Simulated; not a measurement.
**Si2H3F2 radical: trial inputs and their diagnosis**

Aim: try 3 inputs for Si2H3F2 radical as typed, read how each ends, and find what has to change.

The runs use an electronic-structure code, Gaussian basis; the settings change from run to run.

## (1) The relaxed structure

An earlier PBE0-D4 in a triple-zeta def2 set relaxation fixed the geometry.

7 atoms, charge 0, spin multiplicity 2.

Atoms are counted from 1 here; the program's logs count them from 0.

Bond lengths: F1–Si2 1.600 Å, Si2–F3 1.600 Å, Si2–Si4 2.371 Å, Si4–H5 1.487 Å, Si4–H6 1.485 Å, Si4–H7 1.485 Å. Angles: F1–Si2–F3 105.6°, F1–Si2–Si4 109.2°, F3–Si2–Si4 109.2°, Si2–Si4–H5 112.0°, Si2–Si4–H6 107.2°, Si2–Si4–H7 107.2°, H5–Si4–H6 110.2°, H5–Si4–H7 110.2°, H6–Si4–H7 109.8°.

## (2) Try 1

Contents of in.yaml:

```yaml
crystal:
  periodic: [false, false, false]
  atoms:
    - {symbol: F, position_ang: [1.769083, -0.876926, 1.361236]}
    - {symbol: Si, position_ang: [0.212606, -0.992071, 1.008209]}
    - {symbol: F, position_ang: [0.046907, -2.388352, 0.244382]}
    - {symbol: Si, position_ang: [-0.386251, 0.773298, -0.456937]}
    - {symbol: H, position_ang: [0.428075, 0.766448, -1.701291]}
    - {symbol: H, position_ang: [-0.184477, 2.045032, 0.282159]}
    - {symbol: H, position_ang: [-1.824743, 0.604371, -0.783257]}
basis:
  gaussian: {orbitals: def2-TZVPP}
magnetization: {spin_polarized: true, initial_magnetization: 1}
hamiltonian: {xc: {name: HF}}
correlation: {method: mp2, frozen_orbitals: {F: 9}}
output: {forces: true}
```

Command:

```
dft run in.yaml --threads 4 --pin off --events-out ev --progress --plain --max-ram 10444MiB
```

What it wrote:

```text
Functional definition: HF
  name "HF"
  cite "Fock, Z. Phys. 61, 126 (1930) doi:10.1007/BF01340294"
  parent pbe
  exchange = exact_x
  correlation = 0
Error: "frozen_orbitals" has no count for Si
```

Run time: 0.05 s. Hardware: 4 threads of Intel Xeon Platinum 8488C, shared host.

Diagnosis: Refused before any calculation. Frozen orbitals are typed for one element alone, and the program wants a count for each. To mend it, leave frozen_orbitals out, or give every element a count that its core really has.

## (3) Try 2

Contents of in.yaml:

```yaml
crystal:
  periodic: [false, false, false]
  atoms:
    - {symbol: F, position_ang: [1.753252, -0.889410, 1.386356]}
    - {symbol: Si, position_ang: [0.246499, -1.000542, 1.013071]}
    - {symbol: F, position_ang: [0.012135, -2.347795, 0.197061]}
    - {symbol: Si, position_ang: [-0.400763, 0.725992, -0.450553]}
    - {symbol: H, position_ang: [0.463765, 0.713404, -1.674669]}
    - {symbol: H, position_ang: [-0.134119, 2.086469, 0.240968]}
    - {symbol: H, position_ang: [-1.881545, 0.589996, -0.818207]}
basis:
  gaussian: {orbitals: ANO-RCC-VTZP}
magnetization: {spin_polarized: true, initial_magnetization: 1}
hamiltonian: {xc: {name: PBE0}, dispersion: d2}
```

The command is unchanged.

What it wrote:

```text
Error: YAML parse error: error: line 14 column 45: hamiltonian.dispersion: `d2` is not `none`, `rvv10`, `d3bj`, `d3bjatm`, `d4` or a map `{method: …, s8: …, a1: …, a2_bohr: …}` (numbers without units, a2 in bohr) or `{method: …, functional: …}`
  --> <input>:14:45
   |
12 |   gaussian: {orbitals: ANO-RCC-VTZP}
13 | magnetization: {spin_polarized: true, initial_magnetization: 1}
14 | hamiltonian: {xc: {name: PBE0}, dispersion: d2}
   |                                             ^ hamiltonian.dispersion: `d2` is not `none`, `rvv10`, `d3bj`, `d3bjatm`, `d4` or a map `{method: …, s8: …, a1: …, a2_bohr: …}` (numbers without units, a2 in bohr) or `{method: …, functional: …}`
```

Wall time 0.05 s (4 threads of Intel Xeon Platinum 8488C, shared host).

**Diagnosis.** The program refused the input. d2 isn't among the dispersion terms that the program offers. Its coordinates are also moved off the relaxed structure (shortest distance 1.50 Å, against 1.48 Å), and have to be restored too. Cure: name d3bj, d3bjatm, d4 or rvv10, or leave the key out.

## (4) Try 3

Contents of in.yaml:

```yaml
crystal:
  periodic: [false, false, false]
  atoms:
    - {symbol: F, position_ang: [3.343083, -1.657151, 2.572364]}
    - {symbol: Si, position_ang: [0.401767, -1.874742, 1.905239]}
    - {symbol: F, position_ang: [0.088641, -4.513333, 0.461815]}
    - {symbol: Si, position_ang: [-0.729909, 1.461321, -0.863486]}
    - {symbol: H, position_ang: [0.808944, 1.448378, -3.214975]}
    - {symbol: H, position_ang: [-0.348611, 3.864551, 0.533203]}
    - {symbol: H, position_ang: [-3.448266, 1.142096, -1.480142]}
basis:
  gaussian: {orbitals: def2-TZVP, point_charges: [{charge: -1.00, position_ang: [4.372, -0.994, -0.266]}]}
total_charge: -1
hamiltonian: {xc: {name: wPBEh}}
scf: {lower_state_search: light}
output: {forces: true}
```

Same command.

What it wrote, cut to the lines that bear on the results:

```text
Functional definition: wPBEh
  name "wPBEh"
  cite "Heyd, Scuseria & Ernzerhof, J. Chem. Phys. 118, 8207 (2003) doi:10.1063/1.1564060"
  cite "Krukau, Vydrov, Izmaylov & Scuseria, J. Chem. Phys. 125, 224106 (2006) doi:10.1063/1.2404663"
  cite "Heyd & Scuseria, J. Chem. Phys. 120, 7274 (2004) doi:10.1063/1.1668634"
  cite "Ernzerhof & Perdew, J. Chem. Phys. 109, 3313 (1998) doi:10.1063/1.476928"
  cite "Perdew, Burke & Ernzerhof, Phys. Rev. Lett. 77, 3865 (1996) doi:10.1103/PhysRevLett.77.3865"
  parent pbe
[...]
980 factors; their error is unknown
73 factors; integrals over basis functions are off by at most 4.2e-6 eV
[...]
mean field -21212.87691738 eV, -779.5588481094 hartree, gradient 1.7e-5 eV, S^2 0.000000; 3 other end points of the search recorded, 0 dependent functions left out
[...]
reference -21212.87697099 eV, -779.5588500794 hartree; 25, 25 occupied and 129, 129 virtual orbitals, 980 factors
Total energy: -21212.87697099 eV, -779.5588500794 hartree
Atom 0 at     3.343083    -1.657151     2.572364 Å, force    -2.529253    -0.269062     0.144852 eV/Å
Atom 1 at     0.401767    -1.874742     1.905239 Å, force     2.445801    -1.384586    -1.029788 eV/Å
Atom 2 at     0.088641    -4.513333     0.461815 Å, force    -0.026218     1.717768     1.082221 eV/Å
Atom 3 at    -0.729909     1.461321    -0.863486 Å, force    -0.105960     0.654890    -0.577028 eV/Å
Atom 4 at     0.808944     1.448378    -3.214975 Å, force    -1.094348     0.164429     1.367633 eV/Å
Atom 5 at    -0.348611     3.864551     0.533203 Å, force    -0.333087    -1.321832    -0.904990 eV/Å
Atom 6 at    -3.448266     1.142096    -1.480142 Å, force     1.526246     0.307485     0.302213 eV/Å
Dipole moment:     0.239688    -0.400124     1.251884 e Å
```

It took 3.7 s on 4 threads of Intel Xeon Platinum 8488C, shared host.

Diagnosis: The run converged, but a converged run isn't a right one. The coordinates are in bohr but typed as ångström. The shortest distance is 2.81 Å (Si4–H7), against 1.48 Å in the relaxed molecule. It also asks for charge -1 and multiplicity 1, another species or state than the molecule above. Its energy is no property of the relaxed molecule. Fix: take the coordinates from the file in ångström, and remove the point charge, and set charge and spin to those of the species named.

## (5) Summary

```tsv
try	level	ended	cause	time
1	MP2/def2-TZVPP	refused	frozen orbitals are typed for one element alone, and the program wants a count for each	0.05 s
2	PBE0/ANO-RCC-VTZP	refused	d2 isn't among the dispersion terms that the program offers	0.05 s
3	wPBEh/def2-TZVP	converged	the coordinates are in bohr but typed as ångström	3.7 s
```

**Reading.** 2 refused, 1 converged. A refusal costs next to no computing time. The dangerous case is the input that converges on a wrong geometry, charge, spin, basis or grid: often only a look at the input shows it.
